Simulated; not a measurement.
# Cu: single points about a listed cell, part 2 of 2

How do energy, forces, pressure and gap of Cu change under further strains and shifts, swapped elements, other functionals? Each case is one self-consistent run.

DFT PBEsol, scalar-relativistic, plane waves, PAW. Earlier steps stand in the parts before.

### Step 4. A change within a subgroup

Against the listed cell: strain xx, yy, zz, yz, xz, xy = +0.7, +0.7, -0.8, +0.0, +0.0, +0.0 %; atoms moved by 0.06 Å root mean square, at most 0.06 Å.

Input file input.yaml:

```yaml
crystal:
  lattice:
    - [2.5491879888, 0.0, 0.0]
    - [-1.2745939945, 2.2076615573, 0.0]
    - [0.0, 0.0, 8.1980338676]
  atoms:
    - { symbol: Cu, position: [0.0, 0.0, -0.0072623267] }
    - { symbol: Cu, position: [0.33333333, 0.66666667, 0.2572623267] }
    - { symbol: Cu, position: [0.0, 0.0, 0.4927376733] }
    - { symbol: Cu, position: [0.66666667, 0.33333333, 0.7572623267] }
basis:
  ecutwfc: 420
kpoints:
  mp_grid: { grid: [18, 18, 6] }
hamiltonian:
  xc: pbesol
scf:
  occupations: { method: gaussian, width: 0.1 }
output:
  forces: true
  stress: true
  eigenvalues: true
```

Run with:

```bash
dft run input.yaml --threads 1 --pin off --max-ram 1331MiB --backend cpu --events-out ev --progress --plain --runs-dir out
```

Log (excerpt; [...] marks lines left out):

```text
Warning: RAYON_NUM_THREADS=1 ignored (pool sized by the plan → 1); use --threads N
[...]
Pseudopotentials: kind: paw
Pseudopotential: Cu, paw, valence charge 19, recommended cutoff 420 eV (normal), Cu.paw
Functional definition: PBEsol
[...]
Crystal: 4 atoms, lattice volume = 46.136 Å³
Basis set: ecut = 420 eV, 909 PW (Γ), exchange–correlation on 36×36×120 points (8 copies of the dense FFT grid, shifted against one another)
Bands: 46, of which v1, the nominal top of the filled ones, is band 38 counted from 1 (37 counted from 0)
Symmetry: 12 space group operations
Space group: P63mc (ITA 186), of the structure as read, at distance tolerance 3.6e-5 Å
k-points: 148 of 1944 (time reversal used)
[...]
SCF iter   1: F=—  HF=-26354.974743 eV  |F-HF|=—  |Δ(HF+E_count)|=         —  Δρ=2.08e-2  dr2=1.03e-1  ethr=1.77e-3  ⟨swp⟩=5.2  Hψ=21487  notcnv=0  defer=182
[...]
SCF iter   8: F=-26354.950873 eV  HF=-26354.950873 eV  |F-HF|=2.67e-9  |Δ(HF+E_count)|=   5.68e-8  Δρ=3.66e-6  dr2=6.06e-9  ethr=1.32e-10  ⟨swp⟩=2.9  Hψ=24257  notcnv=0
[...]
SCF converged after 8 iterations
Free energy (F): -26354.950873 eV
[...]
E sigma→0 (E₀):  -26354.947650 eV
Entropy (-TS):   -0.006447 eV (-1.612 meV/atom)
Fermi energy:    17.070721 eV
[...]
--- Forces (eV/Å), atoms counted from 1 ---
  atom   1  Cu     0.00000000     0.00000000     0.94568539
  atom   2  Cu    -0.00000000     0.00000000    -0.94568718
  atom   3  Cu     0.00000000    -0.00000000     0.94568539
  atom   4  Cu     0.00000000    -0.00000000    -0.94568718
[...]
--- Stress (GPa, compression-positive) ---
       -2.727392      -0.000000       0.000000
       -0.000000      -2.727392      -0.000000
        0.000000       0.000000       1.399717
  P = ⅓ Tr σ = -1.3517 GPa (-13.517 kbar)
--- Band table (eV; the first three rows and the last of 148) ---
[...]
```

Run time: 13 s. Hardware: 1 thread of an x86-64 CPU, shared host; peak memory 0.56 GiB.

Sizes of the forces (eV/Å): Cu1 0.95, Cu2 0.95, Cu3 0.95, Cu4 0.95.

### Step 5. A change within the space group

Against the listed cell: strain xx, yy, zz, yz, xz, xy = +3.8, +3.8, +2.3, +0.0, +0.0, +0.0 %.

Input file input.yaml:

```yaml
crystal:
  lattice:
    - [2.6275657507, 0.0, 0.0]
    - [-1.3137828754, 2.2755386902, 0.0]
    - [0.0, 0.0, 8.4539022806]
  atoms:
    - { symbol: Cu, position: [0.0, 0.0, 0.0] }
    - { symbol: Cu, position: [0.33333333, 0.66666667, 0.25] }
    - { symbol: Cu, position: [0.0, 0.0, 0.5] }
    - { symbol: Cu, position: [0.66666667, 0.33333333, 0.75] }
basis:
  ecutwfc: 420
kpoints:
  mp_grid: { grid: [18, 18, 6] }
hamiltonian:
  xc: pbesol
scf:
  occupations: { method: gaussian, width: 0.1 }
output:
  forces: true
  stress: true
  eigenvalues: true
```

Run with:

```bash
dft run input.yaml --threads 1 --pin off --max-ram 1331MiB --backend cpu --events-out ev --progress --plain --runs-dir out
```

Log (excerpt; [...] marks lines left out):

```text
Warning: RAYON_NUM_THREADS=1 ignored (pool sized by the plan → 1); use --threads N
[...]
[... 3 set-up lines as earlier in the session ...]
[...]
Crystal: 4 atoms, lattice volume = 50.547 Å³
Basis set: ecut = 420 eV, 1019 PW (Γ), exchange–correlation on 36×36×120 points (8 copies of the dense FFT grid, shifted against one another)
Bands: 46, of which v1, the nominal top of the filled ones, is band 38 counted from 1 (37 counted from 0)
[... 1 set-up line as earlier in the session ...]
Space group: P63/mmc (ITA 194), of the structure as read, at distance tolerance 3.7e-5 Å
k-points: 148 of 1944
[...]
SCF iter   1: F=—  HF=-26354.841381 eV  |F-HF|=—  |Δ(HF+E_count)|=         —  Δρ=2.10e-2  dr2=1.19e-1  ethr=1.77e-3  ⟨swp⟩=5.1  Hψ=21240  notcnv=0  defer=180
[...]
SCF iter   8: F=-26354.815068 eV  HF=-26354.815068 eV  |F-HF|=3.54e-9  |Δ(HF+E_count)|=   3.51e-8  Δρ=3.19e-6  dr2=7.15e-9  ethr=1.32e-10  ⟨swp⟩=2.7  Hψ=23158  notcnv=0
[...]
SCF converged after 8 iterations
Free energy (F): -26354.815068 eV
[...]
E sigma→0 (E₀):  -26354.811349 eV
Entropy (-TS):   -0.007437 eV (-1.859 meV/atom)
Fermi energy:    15.126915 eV
[...]
--- Forces (eV/Å), atoms counted from 1 ---
  atom   1  Cu     0.00000000     0.00000000    -0.00000000
  atom   2  Cu    -0.00000000     0.00000000    -0.00000000
  atom   3  Cu     0.00000000     0.00000000     0.00000000
  atom   4  Cu     0.00000000    -0.00000000     0.00000000
[...]
--- Stress (GPa, compression-positive) ---
      -14.565315       0.000000       0.000000
        0.000000     -14.565315      -0.000000
       -0.000000      -0.000000     -12.685035
  P = ⅓ Tr σ = -13.9386 GPa (-139.386 kbar)
--- Band table (eV; the first three rows and the last of 148) ---
[...]
```

Run time: 8.4 s. Hardware: 1 thread of an x86-64 CPU, shared host; peak memory 0.59 GiB.

### Step 6. Substitution of an element, cell strained: Cu → Ti, first probe

The change: Ti takes all sites of Cu, and lengths are scaled by 1.127 as a first guess of the size; strain xx, yy, zz, yz, xz, xy = -1.9, -1.9, -1.9, +0.0, +0.0, +0.0 %.

Input file input.yaml:

```yaml
crystal:
  lattice:
    - [2.7999977472, 0.0, 0.0]
    - [-1.3999988737, 2.4248691796, 0.0]
    - [0.0, 0.0, 9.1407430198]
  atoms:
    - { symbol: Ti, position: [0.0, 0.0, 0.0] }
    - { symbol: Ti, position: [0.33333333, 0.66666667, 0.25] }
    - { symbol: Ti, position: [0.0, 0.0, 0.5] }
    - { symbol: Ti, position: [0.66666667, 0.33333333, 0.75] }
basis:
  ecutwfc: 420
kpoints:
  mp_grid: { grid: [9, 9, 2] }
hamiltonian:
  xc: pbesol
scf:
  occupations: { method: gaussian, width: 0.1 }
output:
  forces: true
  stress: true
  eigenvalues: true
```

Run with:

```bash
dft run input.yaml --threads 1 --pin off --max-ram 1331MiB --backend cpu --events-out ev --progress --plain --runs-dir out
```

Log (excerpt; [...] marks lines left out):

```text
Warning: RAYON_NUM_THREADS=1 ignored (pool sized by the plan → 1); use --threads N
[...]
[... 1 set-up line as earlier in the session ...]
Pseudopotential: Ti, paw, valence charge 12, recommended cutoff 420 eV (normal), Ti.paw
[... 1 set-up line as earlier in the session ...]
[...]
Crystal: 4 atoms, lattice volume = 62.062 Å³
Basis set: ecut = 420 eV, 1207 PW (Γ), exchange–correlation on 40×40×128 points (8 copies of the dense FFT grid, shifted against one another)
Bands: 29, of which v1, the nominal top of the filled ones, is band 24 counted from 1 (23 counted from 0)
[... 1 set-up line as earlier in the session ...]
Space group: P63/mmc (ITA 194), of the structure as read, at distance tolerance 4.0e-5 Å
k-points: 24 of 162
[...]
SCF iter   1: F=—  HF=-9895.273950 eV  |F-HF|=—  |Δ(HF+E_count)|=         —  Δρ=9.34e-3  dr2=5.31e-2  ethr=1.77e-3  ⟨swp⟩=4.2  Hψ=2674  notcnv=0
[...]
SCF iter   6: F=-9895.259089 eV  HF=-9895.259089 eV  |F-HF|=3.67e-9  |Δ(HF+E_count)|=   2.17e-8  Δρ=4.99e-6  dr2=1.21e-8  ethr=2.08e-10  ⟨swp⟩=5.8  Hψ=2515  notcnv=0
[...]
SCF converged after 6 iterations
Free energy (F): -9895.259089 eV
[...]
E sigma→0 (E₀):  -9895.246110 eV
Entropy (-TS):   -0.025957 eV (-6.489 meV/atom)
Fermi energy:    15.021151 eV
[...]
--- Forces (eV/Å), atoms counted from 1 ---
  atom   1  Ti     0.00000000     0.00000000     0.00000000
  atom   2  Ti    -0.00000000     0.00000000     0.00000000
  atom   3  Ti     0.00000000     0.00000000     0.00000000
  atom   4  Ti     0.00000000    -0.00000000     0.00000000
[...]
--- Stress (GPa, compression-positive) ---
       11.633153      -0.000000       0.000000
       -0.000000      11.633153       0.000000
        0.000000       0.000000       8.835798
  P = ⅓ Tr σ = 10.7007 GPa (107.007 kbar)
--- Band table (eV; the first three rows and the last of 24) ---
[...]
```

It took 1.1 s on 1 thread of an x86-64 CPU, shared host; peak memory 0.43 GiB.

### Step 7. One element swapped, cell strained: Cu → Ti

Changes to input.yaml since step 6:

```diff
@@ -13,3 +13,3 @@
 kpoints:
-  mp_grid: { grid: [9, 9, 2] }
+  mp_grid: { grid: [18, 18, 6] }
 hamiltonian:
```

Run with:

```bash
dft run input.yaml --threads 1 --pin off --max-ram 1331MiB --backend cpu --events-out ev --progress --plain --runs-dir out
```

Log (excerpt; [...] marks lines left out):

```text
Warning: RAYON_NUM_THREADS=1 ignored (pool sized by the plan → 1); use --threads N
[...]
[... 3 set-up lines as earlier in the session ...]
[...]
Crystal: 4 atoms, lattice volume = 62.062 Å³
Basis set: ecut = 420 eV, 1207 PW (Γ), exchange–correlation on 40×40×128 points (8 copies of the dense FFT grid, shifted against one another)
Bands: 29, of which v1, the nominal top of the filled ones, is band 24 counted from 1 (23 counted from 0)
[... 2 set-up lines as earlier in the session ...]
k-points: 148 of 1944
[...]
SCF iter   1: F=—  HF=-9895.265232 eV  |F-HF|=—  |Δ(HF+E_count)|=         —  Δρ=9.11e-3  dr2=5.60e-2  ethr=1.77e-3  ⟨swp⟩=4.3  Hψ=16518  notcnv=0
[...]
SCF iter   6: F=-9895.250261 eV  HF=-9895.250261 eV  |F-HF|=3.02e-9  |Δ(HF+E_count)|=   2.75e-8  Δρ=4.86e-6  dr2=1.17e-8  ethr=2.08e-10  ⟨swp⟩=5.8  Hψ=15609  notcnv=0
[...]
SCF converged after 6 iterations
Free energy (F): -9895.250261 eV
[...]
E sigma→0 (E₀):  -9895.235070 eV
Entropy (-TS):   -0.030381 eV (-7.595 meV/atom)
Fermi energy:    15.030440 eV
[...]
--- Forces (eV/Å), atoms counted from 1 ---
  atom   1  Ti    -0.00000000    -0.00000000     0.00000000
  atom   2  Ti    -0.00000000    -0.00000000     0.00000000
  atom   3  Ti    -0.00000000     0.00000000     0.00000000
  atom   4  Ti     0.00000000     0.00000000     0.00000000
[...]
--- Stress (GPa, compression-positive) ---
       11.369206      -0.000000       0.000000
       -0.000000      11.369206       0.000000
        0.000000       0.000000       9.053013
  P = ⅓ Tr σ = 10.5971 GPa (105.971 kbar)
--- Band table (eV; the first three rows and the last of 148) ---
[...]
```

It took 5.7 s on 1 thread of an x86-64 CPU, shared host; peak memory 0.56 GiB.

### Step 8. Results

This closing draws on all 2 parts.

| step | case | energy (meV/atom) | pressure (GPa) | largest force (eV/Å) | gap on the mesh (eV) |
| --- | --- | --- | --- | --- | --- |
| 2 | functional and cell changed: LDA | n/a | -1.1 | 0.00 | 0.00 |
| 4 | a change within a subgroup | +0.0 | -1.4 | 0.95 | 0.00 |
| 5 | a change within the space group | +34.1 | -13.9 | 0.00 | 0.00 |
| 7 | one element swapped, cell strained: Cu → Ti | n/a | 10.6 | 0.00 | 0.00 |

Energies are counted from step 4, with the smearing taken to zero. Other atoms or functionals have another zero of energy (n/a). A gap of 0.00 means none on the mesh at this level.

**Reading.** Among the distorted cells of the listed formula and level the largest force, 0.95 eV/Å, comes in step 4, shared by 4 atoms. The distorted cells of the listed formula and level show no gap on the mesh.
